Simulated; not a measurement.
# AlIn2N3: interstitial O, part 3 of 4

Aim: put interstitial O into a supercell of AlIn2N3 (Cmc2_1 host), relax it, and see where its spin, its levels and any extra charge sit.

DFT PBE, scalar-relativistic, plane waves, PAW. Earlier steps stand in the parts before.

## (5) Energy-resolved densities of the defect cell

Input file input.yaml:

```yaml
crystal:
  lattice:
    - [5.148102, 2.962873, 5.500038]
    - [5.148102, -2.962873, -5.500038]
    - [-5.148102, 8.888619, -5.500038]
  atoms:
    - { symbol: Al, position: [0.8265892371, 0.0033442296, 0.8301395462] }
    - { symbol: Al, position: [0.0793809153, 0.5046774952, 0.5842991143] }
    - { symbol: Al, position: [0.3265147119, 0.0039660504, 0.3307201576] }
    - { symbol: Al, position: [0.5890044364, 0.496444941, 0.0855928063] }
    - { symbol: Al, position: [0.5389646692, 0.2498860663, 0.7890986931] }
    - { symbol: Al, position: [0.0435676288, 0.2519595507, 0.2958247934] }
    - { symbol: Al, position: [0.7951689947, 0.7553900718, 0.5508412112] }
    - { symbol: Al, position: [0.2951215368, 0.7511886294, 0.0465486314] }
    - { symbol: In, position: [0.7481019304, 0.168192729, 0.590093244] }
    - { symbol: In, position: [0.4986507517, 0.6636879561, 0.8411990037] }
    - { symbol: In, position: [0.2415857771, 0.1621867718, 0.0867401761] }
    - { symbol: In, position: [0.9954172663, 0.6689871878, 0.3439468025] }
    - { symbol: In, position: [0.1772975998, 0.3423681846, 0.8412057772] }
    - { symbol: In, position: [0.4215899826, 0.8417450025, 0.5900645523] }
    - { symbol: In, position: [0.6750871182, 0.3479260168, 0.3439592091] }
    - { symbol: In, position: [0.9244137904, 0.8451206447, 0.0866810139] }
    - { symbol: In, position: [0.8745460339, 0.5916115289, 0.7899589225] }
    - { symbol: In, position: [0.1212550324, 0.0929256638, 0.5387416699] }
    - { symbol: In, position: [0.3755920743, 0.6002402171, 0.2934700105] }
    - { symbol: In, position: [0.6234415375, 0.0946275856, 0.0368683615] }
    - { symbol: In, position: [0.198113615, 0.9151644644, 0.7899752444] }
    - { symbol: In, position: [0.4456035203, 0.4171729787, 0.5387030473] }
    - { symbol: In, position: [0.6928620894, 0.9174875665, 0.293544367] }
    - { symbol: In, position: [0.9419340906, 0.4132266395, 0.0367834874] }
    - { symbol: "N", position: [0.3397882415, 0.9557417613, 0.9934663594] }
    - { symbol: "N", position: [0.588343381, 0.4556145501, 0.7395172572] }
    - { symbol: "N", position: [0.8381752158, 0.956578331, 0.4944154821] }
    - { symbol: "N", position: [0.0956946357, 0.4532024464, 0.2397900772] }
    - { symbol: "N", position: [0.0374844902, 0.6534973928, 0.9934401061] }
    - { symbol: "N", position: [0.2836606717, 0.1509425197, 0.7395499292] }
    - { symbol: "N", position: [0.5375059747, 0.6559910882, 0.4944046295] }
    - { symbol: "N", position: [0.786389904, 0.1434200587, 0.2397836511] }
    - { symbol: "N", position: [0.9834393159, 0.4031564597, 0.6891434296] }
    - { symbol: "N", position: [0.7296200569, 0.9040564897, 0.9351928886] }
    - { symbol: "N", position: [0.4651674858, 0.4045134571, 0.1866370865] }
    - { symbol: "N", position: [0.2305504721, 0.9042406638, 0.4368215797] }
    - { symbol: "N", position: [0.0309875294, 0.2053820434, 0.9352416491] }
    - { symbol: "N", position: [0.2857442401, 0.7054619779, 0.6891434867] }
    - { symbol: "N", position: [0.5323819878, 0.205983256, 0.4368147257] }
    - { symbol: "N", position: [0.7818000043, 0.7215721247, 0.1865037536] }
    - { symbol: "N", position: [0.6431533143, 0.3234939829, 0.9668384195] }
    - { symbol: "N", position: [0.1487362991, 0.3298668384, 0.4788583212] }
    - { symbol: "N", position: [0.9022839001, 0.8302693101, 0.732778875] }
    - { symbol: "N", position: [0.3988195007, 0.8307791849, 0.2299581682] }
    - { symbol: "N", position: [0.6434274675, 0.0768286771, 0.7205299079] }
    - { symbol: "N", position: [0.399801014, 0.5772527508, 0.9772643338] }
    - { symbol: "N", position: [0.1448711433, 0.0786237686, 0.2236092078] }
    - { symbol: "N", position: [0.898540879, 0.584243157, 0.4830907622] }
    - { symbol: O, position: [0.7767624056, 0.4344017414, 0.211338607] }
magnetization:
  spin_polarized: true
basis:
  ecutwfc: 420
  fft_grid_basis: typed
kpoints:
  mp_grid: { grid: [2, 2, 2] }
hamiltonian:
  xc: pbe
  pseudopotentials: { kind: paw }
scf:
  occupations: { method: gaussian, width: 0.05 }
  n_extra_bands: 18
output:
  forces: true
  stress: false
  eigenvalues: true
  bader: false
  write_density: false
  volumetric_format: npy
  populations: true
  band_densities:
    - { e_range: [-0.25, 0.25] }
    - { e_range: [-1.2, 0.0] }
    - { e_range: [0.0, 1.2] }
  dos:
    e_range: [-30, 8]
    de: 0.02
    method: { smearing: { sigma: 0.03, scheme: gaussian } }
    projected: { site_lists: { Al: [Al], In: [In], "N": ["N"], O: [O] } }
checkpoint:
  read: start.run
  write: ck
  compress: false
  write_wavefunctions: false
  write_every: 100000
```

Command:

```
> dft run input.yaml --threads 4 --pin off --max-ram 10240MiB --backend cpu --events-out ev --progress --plain --runs-dir out
```

Log (excerpt; [...] marks lines left out):

```text
Warning: checkpoint.read: spin seed differs: saved 0cf86c15ad1e…, current 4e2197ed297b…; the loaded state replaces the seed-built initial guess (but the starting_ns of a DFT+U solve that opens without the state's occupation matrices), so the run may converge into the producing seed's [...]
Warning: RAYON_NUM_THREADS=4 ignored (pool sized by the plan → 4); use --threads N
scf.n_extra_bands = 18 over 179 filled bands (N_el = 358.0): the run solves 197 bands
[...]
Pseudopotentials: kind: paw
Pseudopotential: Al, paw, valence charge 3, recommended cutoff 420 eV (normal), Al.paw
[...]
    41      N      5.9187     0.0000
    42      N      5.9263     0.0000
    43      N      5.9266     0.0000
    44      N      5.9253    -0.0000
    45      N      5.9008    -0.0000
    46      N      5.9302     0.0000
    47      N      5.9390     0.0000
    48      O      6.5552     0.0000
  spilling = 0.003326 (of n_electrons = 358.000000)
--- Band densities, each state counted as filled ---
  window                                       electrons  max residual (eV)  cut levels
  e_range: [-0.25, 0.25]             1.125000 + 1.125000             7.7e-7           0
  e_range: [-1.2, 0]               16.125000 + 16.125000             1.0e-6           0
  e_range: [0, 1.2]                  1.125000 + 1.125000             1.2e-6           0
```

Wall time 50 s (4 threads of AMD EPYC 9R45 (Zen 5), shared host); peak memory 4 GiB.

A state near the Fermi level.

- Its character is N 2p (65 %) and O 2p (30 %).
- The perfect supercell's gap is 0.9 eV at this level.

(Continued in part 4 of 4.)
